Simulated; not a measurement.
# ZrNH (triplet): B2PLYP, RPA-PBE over vertical spin and charge gaps, def2-TZVPP

How well do these functionals follow the top wave-function level for ZrNH (triplet) over vertical spin and charge gaps?

Computed with an electronic-structure code, Gaussian basis. Level: def2-TZVPP, all electrons in the functionals, frozen cores in the correlation of double hybrids and RPA.

The runs, in order: B2PLYP, RPA-PBE, at charge 0, triplet; charge 0, singlet; charge 0, quintet; charge 1, doublet; charge 1, quartet.

11 further runs of the same task are left out: 6 for a known fault of the program, 1 that didn't finish, 4 set aside as unsound or not needed.

### Step 1. What is computed

The geometry is a PBE0/def2-TZVP stationary point (not a proven minimum). No spin-orbit coupling is included. Elements past krypton take def2 core potentials.

3 atoms, charge 0, spin multiplicity 3.

Atoms are counted from 1 here; the program's logs count them from 0.

Bond lengths: Zr1–N2 1.791 Å, N2–H3 1.011 Å. Angles: Zr1–N2–H3 180.0°.

Geometry (Å):

```xyz
3
HNZr
Zr    0.0000    0.0000    1.5307
N     0.0000    0.0000   -0.2599
H     0.0000    0.0000   -1.2709
```

No dispersion term is added.

The geometry shown and the zero of energy belong to the point charge 0, triplet. The yardstick, UCCSD(T), and other wave-function levels (R restricted, U unrestricted, valence and pair active spaces) come from earlier runs.

### Step 2. B2PLYP, charge 0, triplet

Input file in.yaml:

```yaml
crystal:
  periodic: [false, false, false]
  atoms:
    - {symbol: Zr, position_ang: [0.000000, 0.000000, 1.530732]}
    - {symbol: N, position_ang: [0.000000, 0.000000, -0.259859]}
    - {symbol: H, position_ang: [0.000000, 0.000000, -1.270873]}
basis:
  gaussian: {orbitals: def2-TZVPP}
magnetization: {spin_polarized: true, initial_magnetization: 2}
hamiltonian: {xc: {name: B2PLYP}}
correlation: {electrons: outside_noble_gas}
```

The run is started by

```console
> dft run in.yaml --threads 2 --pin off --events-out ev --progress --plain --max-ram 16896MiB --backend cuda --devices 0, --max-vram 18GiB
```

What it wrote:

```text
Functional definition: B2PLYP
  name "B2PLYP"
  cite "Grimme, J. Chem. Phys. 124, 034108 (2006) doi:10.1063/1.2148954"
  cite "Becke, Phys. Rev. A 38, 3098 (1988) doi:10.1103/PhysRevA.38.3098"
  cite "Lee, Yang & Parr, Phys. Rev. B 37, 785 (1988) doi:10.1103/PhysRevB.37.785"
  parameter a = 0.53
  parameter c = 0.27
  exchange = (1 - a)*b88_x + a*exact_x
  correlation = (1 - c)*lyp_c + c*(mp2_os + mp2_ss)
651 factors; integrals over basis functions are off by at most 1.1e-3 eV
mean field evaluation 1: about -2765.8254 eV, gradient 5.2e1 eV
mean field evaluation 2: about -2765.8756 eV, gradient 5.2e1 eV
mean field evaluation 4: about -2776.0238 eV, gradient 1.2e1 eV
mean field evaluation 8: about -2777.0303 eV, gradient 7.0e-1 eV
mean field evaluation 16: about -2777.0425 eV, gradient 1.3e-2 eV
mean field evaluation 32: about -2777.0382 eV, gradient 5.4e-1 eV
mean field evaluation 64: about -2726.6871 eV, gradient 3.8e1 eV
mean field -2777.04254337 eV, -102.0544311216 hartree, gradient 7.5e-6 eV, S^2 2.013584; 4 other end points of the search recorded, 0 dependent functions left out
5 core orbitals not correlated: weight in the atoms' cores, before any rotation towards them, 0.978 or more for the frozen orbitals, at most 0.013 for the correlated occupied ones
reference -2777.04266254 eV, -102.0544355011 hartree; 6, 4 occupied and 90, 92 virtual orbitals, 651 factors
second order -10.51428634 eV of doubles, -0.00000000 eV of singles
Total energy: -2779.88151985 eV, -102.1587615831 hartree
```

Wall time 8 s (1 × H100 (card shared with other runs) with 2 threads of AMD EPYC 7R13, shared host); peak host memory 0.81 GiB.

From the report: ⟨S²⟩ of the determinant 2.014 (pure triplet: 2.00).

### Step 3. B2PLYP, charge 0, singlet

in.yaml, as its differences from that of step 2:

```diff
@@ -8,3 +8,3 @@
   gaussian: {orbitals: def2-TZVPP}
-magnetization: {spin_polarized: true, initial_magnetization: 2}
+magnetization: {spin_polarized: true, initial_magnetization: 0}
 hamiltonian: {xc: {name: B2PLYP}}
```

The run is started by

```console
> dft run in.yaml --threads 1 --pin off --events-out ev --progress --plain --max-ram 2816MiB --backend cpu
```

What it wrote, shortened:

```text
Functional definition: B2PLYP
  name "B2PLYP"
  cite "Grimme, J. Chem. Phys. 124, 034108 (2006) doi:10.1063/1.2148954"
  cite "Becke, Phys. Rev. A 38, 3098 (1988) doi:10.1103/PhysRevA.38.3098"
  cite "Lee, Yang & Parr, Phys. Rev. B 37, 785 (1988) doi:10.1103/PhysRevB.37.785"
[...]
651 factors; integrals over basis functions are off by at most 1.1e-3 eV
[...]
mean field -2777.06713279 eV, -102.0553347663 hartree, gradient 7.7e-6 eV, S^2 0.600373; 9 other end points of the search recorded, 0 dependent functions left out
5 core orbitals not correlated: weight in the atoms' cores, before any rotation towards them, 0.981 or more for the frozen orbitals, at most 0.011 for the correlated occupied ones
reference -2777.06724982 eV, -102.0553390670 hartree; 5, 5 occupied and 91, 91 virtual orbitals, 651 factors
second order -11.25892416 eV of doubles, -0.00000000 eV of singles
Total energy: -2780.10715934 eV, -102.1670536814 hartree
```

Run time: 16 s. Hardware: 1 thread of AMD EPYC 7R13, shared host; peak memory 0.29 GiB.

From the report: ⟨S²⟩ of the determinant 0.600 (pure singlet: 0.00). The determinant is far from a pure spin state, so its energy mixes those of several spin states (harmless only where they are near-degenerate, as at dissociation).

From charge 0, triplet: -21.8 kJ/mol.

### Step 4. B2PLYP, charge 0, quintet

in.yaml, as its differences from that of step 3:

```diff
@@ -8,3 +8,3 @@
   gaussian: {orbitals: def2-TZVPP}
-magnetization: {spin_polarized: true, initial_magnetization: 0}
+magnetization: {spin_polarized: true, initial_magnetization: 4}
 hamiltonian: {xc: {name: B2PLYP}}
```

The run is started by

```console
> dft run in.yaml --threads 2 --pin off --events-out ev --progress --plain --max-ram 16896MiB --backend cuda --devices 0, --max-vram 18GiB
```

What it wrote, shortened:

```text
Functional definition: B2PLYP
  name "B2PLYP"
  cite "Grimme, J. Chem. Phys. 124, 034108 (2006) doi:10.1063/1.2148954"
  cite "Becke, Phys. Rev. A 38, 3098 (1988) doi:10.1103/PhysRevA.38.3098"
  cite "Lee, Yang & Parr, Phys. Rev. B 37, 785 (1988) doi:10.1103/PhysRevB.37.785"
[...]
651 factors; integrals over basis functions are off by at most 1.1e-3 eV
[...]
mean field -2774.09917927 eV, -101.9462644863 hartree, gradient 3.6e-9 eV, S^2 6.004788; 11 other end points of the search recorded, 0 dependent functions left out
5 core orbitals not correlated: weight in the atoms' cores, before any rotation towards them, 0.962 or more for the frozen orbitals, at most 0.025 for the correlated occupied ones
reference -2774.09930166 eV, -101.9462689840 hartree; 7, 3 occupied and 89, 93 virtual orbitals, 651 factors
second order -7.63057721 eV of doubles, -0.00000000 eV of singles
Total energy: -2776.15955751 eV, -102.0219819899 hartree
```

Wall time 10 s (1 × H100 (card shared with other runs) with 2 threads of AMD EPYC 7R13, shared host); peak host memory 0.81 GiB.

From the report: ⟨S²⟩ of the determinant 6.005 (pure quintet: 6.00).

From charge 0, triplet: +359.1 kJ/mol.

### Step 5. B2PLYP, charge 1, doublet

in.yaml, as its differences from that of step 4:

```diff
@@ -8,3 +8,4 @@
   gaussian: {orbitals: def2-TZVPP}
-magnetization: {spin_polarized: true, initial_magnetization: 4}
+total_charge: 1
+magnetization: {spin_polarized: true, initial_magnetization: 1}
 hamiltonian: {xc: {name: B2PLYP}}
```

Same command.

What it wrote, shortened:

```text
Functional definition: B2PLYP
  name "B2PLYP"
  cite "Grimme, J. Chem. Phys. 124, 034108 (2006) doi:10.1063/1.2148954"
  cite "Becke, Phys. Rev. A 38, 3098 (1988) doi:10.1103/PhysRevA.38.3098"
  cite "Lee, Yang & Parr, Phys. Rev. B 37, 785 (1988) doi:10.1103/PhysRevB.37.785"
[...]
651 factors; integrals over basis functions are off by at most 1.1e-3 eV
[...]
mean field -2770.80750678 eV, -101.8252977535 hartree, gradient 2.5e-6 eV, S^2 0.770420; 2 other end points of the search recorded, 0 dependent functions left out
5 core orbitals not correlated: weight in the atoms' cores, before any rotation towards them, 0.980 or more for the frozen orbitals, at most 0.012 for the correlated occupied ones
reference -2770.80763332 eV, -101.8253024038 hartree; 5, 4 occupied and 91, 92 virtual orbitals, 651 factors
second order -10.55649905 eV of doubles, -0.00000000 eV of singles
Total energy: -2773.65788807 eV, -101.9300473336 hartree
```

Run time: 4.4 s. Hardware: 1 × H100 (card shared with other runs) with 2 threads of AMD EPYC 7R13, shared host; peak host memory 0.81 GiB.

From the report: ⟨S²⟩ of the determinant 0.770 (pure doublet: 0.75).

From charge 0, triplet: +600.5 kJ/mol.

### Step 6. B2PLYP, charge 1, quartet

in.yaml, as its differences from that of step 5:

```diff
@@ -9,3 +9,3 @@
 total_charge: 1
-magnetization: {spin_polarized: true, initial_magnetization: 1}
+magnetization: {spin_polarized: true, initial_magnetization: 3}
 hamiltonian: {xc: {name: B2PLYP}}
```

Launched as before.

What it wrote, shortened:

```text
Functional definition: B2PLYP
  name "B2PLYP"
  cite "Grimme, J. Chem. Phys. 124, 034108 (2006) doi:10.1063/1.2148954"
  cite "Becke, Phys. Rev. A 38, 3098 (1988) doi:10.1103/PhysRevA.38.3098"
  cite "Lee, Yang & Parr, Phys. Rev. B 37, 785 (1988) doi:10.1103/PhysRevB.37.785"
[...]
651 factors; integrals over basis functions are off by at most 1.1e-3 eV
[...]
mean field -2768.92599224 eV, -101.7561533695 hartree, gradient 2.7e-6 eV, S^2 3.754696; 8 other end points of the search recorded, 0 dependent functions left out
5 core orbitals not correlated: weight in the atoms' cores, before any rotation towards them, 0.972 or more for the frozen orbitals, at most 0.019 for the correlated occupied ones
reference -2768.92611333 eV, -101.7561578195 hartree; 6, 3 occupied and 90, 93 virtual orbitals, 651 factors
second order -7.32471232 eV of doubles, -0.00000000 eV of singles
Total energy: -2770.90378566 eV, -101.8288359369 hartree
```

It took 10 s on 1 × H100 (card shared with other runs) with 2 threads of AMD EPYC 7R13, shared host; peak host memory 0.81 GiB.

From the report: ⟨S²⟩ of the determinant 3.755 (pure quartet: 3.75).

From charge 0, triplet: +866.2 kJ/mol.

### Step 7. RPA-PBE, charge 0, triplet

Input file in.yaml:

```yaml
crystal:
  periodic: [false, false, false]
  atoms:
    - {symbol: Zr, position_ang: [0.000000, 0.000000, 1.530732]}
    - {symbol: N, position_ang: [0.000000, 0.000000, -0.259859]}
    - {symbol: H, position_ang: [0.000000, 0.000000, -1.270873]}
basis:
  gaussian: {orbitals: def2-TZVPP}
magnetization: {spin_polarized: true, initial_magnetization: 2}
hamiltonian: {xc: {name: PBE}}
correlation: {method: rpa, electrons: outside_noble_gas}
```

The command is unchanged.

What it wrote, shortened:

```text
Functional definition: PBE
  name "PBE"
  cite "Perdew, Burke & Ernzerhof, Phys. Rev. Lett. 77, 3865 (1996) doi:10.1103/PhysRevLett.77.3865"
  parent pbe
[...]
651 factors; integrals over basis functions are off by at most 1.1e-3 eV
[...]
mean field -2783.98635866 eV, -102.3096116270 hartree, gradient 9.2e-7 eV, S^2 2.010567; 6 other end points of the search recorded, 0 dependent functions left out
5 core orbitals not correlated: weight in the atoms' cores, before any rotation towards them, 0.985 or more for the frozen orbitals, at most 0.008 for the correlated occupied ones
reference -2761.94370138 eV, -101.4995589129 hartree; 6, 4 occupied and 90, 92 virtual orbitals, 651 factors
Total energy: -2775.30127413 eV, -101.9904406574 hartree
```

Wall time 7 s (1 × H100 (card shared with other runs) with 2 threads of AMD EPYC 7R13, shared host); peak host memory 0.91 GiB.

From the report: ⟨S²⟩ of the determinant 2.011 (pure triplet: 2.00).

### Step 8. RPA-PBE, charge 0, singlet

in.yaml, as its differences from that of step 7:

```diff
@@ -8,3 +8,3 @@
   gaussian: {orbitals: def2-TZVPP}
-magnetization: {spin_polarized: true, initial_magnetization: 2}
+magnetization: {spin_polarized: true, initial_magnetization: 0}
 hamiltonian: {xc: {name: PBE}}
```

The run is started by

```console
> dft run in.yaml --threads 1 --pin off --events-out ev --progress --plain --max-ram 2816MiB --backend cpu
```

What it wrote, shortened:

```text
Functional definition: PBE
  name "PBE"
  cite "Perdew, Burke & Ernzerhof, Phys. Rev. Lett. 77, 3865 (1996) doi:10.1103/PhysRevLett.77.3865"
  parent pbe
[...]
651 factors; integrals over basis functions are off by at most 1.1e-3 eV
[...]
mean field -2784.17244935 eV, -102.3164503336 hartree, gradient 1.5e-6 eV, S^2 0.634078; 10 other end points of the search recorded, 0 dependent functions left out
5 core orbitals not correlated: weight in the atoms' cores, before any rotation towards them, 0.987 or more for the frozen orbitals, at most 0.007 for the correlated occupied ones
reference -2761.70065744 eV, -101.4906272131 hartree; 5, 5 occupied and 91, 91 virtual orbitals, 651 factors
Total energy: -2775.58816056 eV, -102.0009835392 hartree
```

Wall time 25 s (1 thread of AMD EPYC 7R13, shared host); peak memory 0.25 GiB.

From the report: ⟨S²⟩ of the determinant 0.634 (pure singlet: 0.00). The determinant is far from a pure spin state, so its energy mixes those of several spin states (harmless only where they are near-degenerate, as at dissociation).

From charge 0, triplet: -27.7 kJ/mol.

### Step 9. RPA-PBE, charge 0, quintet

in.yaml, as its differences from that of step 8:

```diff
@@ -8,3 +8,3 @@
   gaussian: {orbitals: def2-TZVPP}
-magnetization: {spin_polarized: true, initial_magnetization: 0}
+magnetization: {spin_polarized: true, initial_magnetization: 4}
 hamiltonian: {xc: {name: PBE}}
```

The run is started by

```console
> dft run in.yaml --threads 2 --pin off --events-out ev --progress --plain --max-ram 16896MiB --backend cuda --devices 0, --max-vram 18GiB
```

What it wrote, shortened:

```text
Functional definition: PBE
  name "PBE"
  cite "Perdew, Burke & Ernzerhof, Phys. Rev. Lett. 77, 3865 (1996) doi:10.1103/PhysRevLett.77.3865"
  parent pbe
[...]
651 factors; integrals over basis functions are off by at most 1.1e-3 eV
[...]
mean field -2780.40365726 eV, -102.1779497790 hartree, gradient 6.6e-6 eV, S^2 6.003368; 12 other end points of the search recorded, 0 dependent functions left out
5 core orbitals not correlated: weight in the atoms' cores, before any rotation towards them, 0.974 or more for the frozen orbitals, at most 0.015 for the correlated occupied ones
reference -2759.99564608 eV, -101.4279692012 hartree; 7, 3 occupied and 89, 93 virtual orbitals, 651 factors
Total energy: -2771.85652425 eV, -101.8638484342 hartree
```

It took 8 s on 1 × H100 (card shared with other runs) with 2 threads of AMD EPYC 7R13, shared host; peak host memory 0.91 GiB.

From the report: ⟨S²⟩ of the determinant 6.003 (pure quintet: 6.00).

From charge 0, triplet: +332.4 kJ/mol.

### Step 10. RPA-PBE, charge 1, doublet

in.yaml, as its differences from that of step 9:

```diff
@@ -8,3 +8,4 @@
   gaussian: {orbitals: def2-TZVPP}
-magnetization: {spin_polarized: true, initial_magnetization: 4}
+total_charge: 1
+magnetization: {spin_polarized: true, initial_magnetization: 1}
 hamiltonian: {xc: {name: PBE}}
```

Launched as before.

What it wrote, shortened:

```text
Functional definition: PBE
  name "PBE"
  cite "Perdew, Burke & Ernzerhof, Phys. Rev. Lett. 77, 3865 (1996) doi:10.1103/PhysRevLett.77.3865"
  parent pbe
[...]
651 factors; integrals over basis functions are off by at most 1.1e-3 eV
[...]
mean field -2777.51809766 eV, -102.0719074195 hartree, gradient 5.6e-6 eV, S^2 0.755674; 8 other end points of the search recorded, 0 dependent functions left out
5 core orbitals not correlated: weight in the atoms' cores, before any rotation towards them, 0.987 or more for the frozen orbitals, at most 0.006 for the correlated occupied ones
reference -2755.92713880 eV, -101.2784543165 hartree; 5, 4 occupied and 91, 92 virtual orbitals, 651 factors
Total energy: -2768.78770585 eV, -101.7510714381 hartree
```

Wall time 12 s (1 × H100 (card shared with other runs) with 2 threads of AMD EPYC 7R13, shared host); peak host memory 0.91 GiB.

From the report: ⟨S²⟩ of the determinant 0.756 (pure doublet: 0.75).

From charge 0, triplet: +628.5 kJ/mol.

### Step 11. RPA-PBE, charge 1, quartet

in.yaml, as its differences from that of step 10:

```diff
@@ -9,3 +9,3 @@
 total_charge: 1
-magnetization: {spin_polarized: true, initial_magnetization: 1}
+magnetization: {spin_polarized: true, initial_magnetization: 3}
 hamiltonian: {xc: {name: PBE}}
```

The command is unchanged.

What it wrote, shortened:

```text
Functional definition: PBE
  name "PBE"
  cite "Perdew, Burke & Ernzerhof, Phys. Rev. Lett. 77, 3865 (1996) doi:10.1103/PhysRevLett.77.3865"
  parent pbe
[...]
651 factors; integrals over basis functions are off by at most 1.1e-3 eV
[...]
mean field -2774.78938889 eV, -101.9716292220 hartree, gradient 2.0e-6 eV, S^2 3.752603; 7 other end points of the search recorded, 0 dependent functions left out
5 core orbitals not correlated: weight in the atoms' cores, before any rotation towards them, 0.980 or more for the frozen orbitals, at most 0.011 for the correlated occupied ones
reference -2755.20373944 eV, -101.2518698804 hartree; 6, 3 occupied and 90, 93 virtual orbitals, 651 factors
Total energy: -2766.17322579 eV, -101.6549910682 hartree
```

Run time: 10 s. Hardware: 1 × H100 (card shared with other runs) with 2 threads of AMD EPYC 7R13, shared host; peak host memory 0.91 GiB.

From the report: ⟨S²⟩ of the determinant 3.753 (pure quartet: 3.75).

From charge 0, triplet: +880.7 kJ/mol.

### Step 12. Against the wave-function levels

No level is safe as a reference over these points; UCCSD(T) serves as a yardstick only. It comes from earlier runs at the same points. Energies in kJ/mol, counted from charge 0, triplet; blanks weren't run or aren't comparable.

```csv
level,triplet to singlet,triplet to quintet,ionisation to the doublet cation,ionisation to the quartet cation
UCCSD(T),-33.7,350.4,591.5,854.9
B2PLYP,-21.8,359.1,600.5,866.2
RPA-PBE,-27.7,332.4,628.5,880.7
```

Largest miss and mean time a point (UCCSD(T) took 39 s a point; shared hosts):

```csv
level,largest miss (kJ/mol),where,time a point
B2PLYP,+12.0,triplet to singlet,9.6 s
RPA-PBE,+37.0,ionisation to the doublet cation,12 s
```

### Step 13. What came out

| quantity | value |
| --- | --- |
| triplet to singlet, UCCSD(T) | -33.7 kJ/mol |
| triplet to quintet, UCCSD(T) | 350.4 kJ/mol |
| ionisation to the doublet cation, UCCSD(T) | 591.5 kJ/mol |
| ionisation to the quartet cation, UCCSD(T) | 854.9 kJ/mol |
| largest miss, B2PLYP | +12.0 kJ/mol (triplet to singlet) |
| largest miss, RPA-PBE | +37.0 kJ/mol (ionisation to the doublet cation) |

Of the functionals, B2PLYP keep the smallest largest miss at the points compared (at most 12.0 kJ/mol) and RPA-PBE strays most (37.0 kJ/mol, at ionisation to the doublet cation). B2PLYP, RPA-PBE clearly break the spin symmetry at some points (⟨S²⟩ up to 0.63 above the pure value), so energy there is bought with a mixed spin. Functionals and the yardstick converge differently with the basis, so part of each miss in def2-TZVPP is the basis. The yardstick itself may be off where one determinant is a poor start.
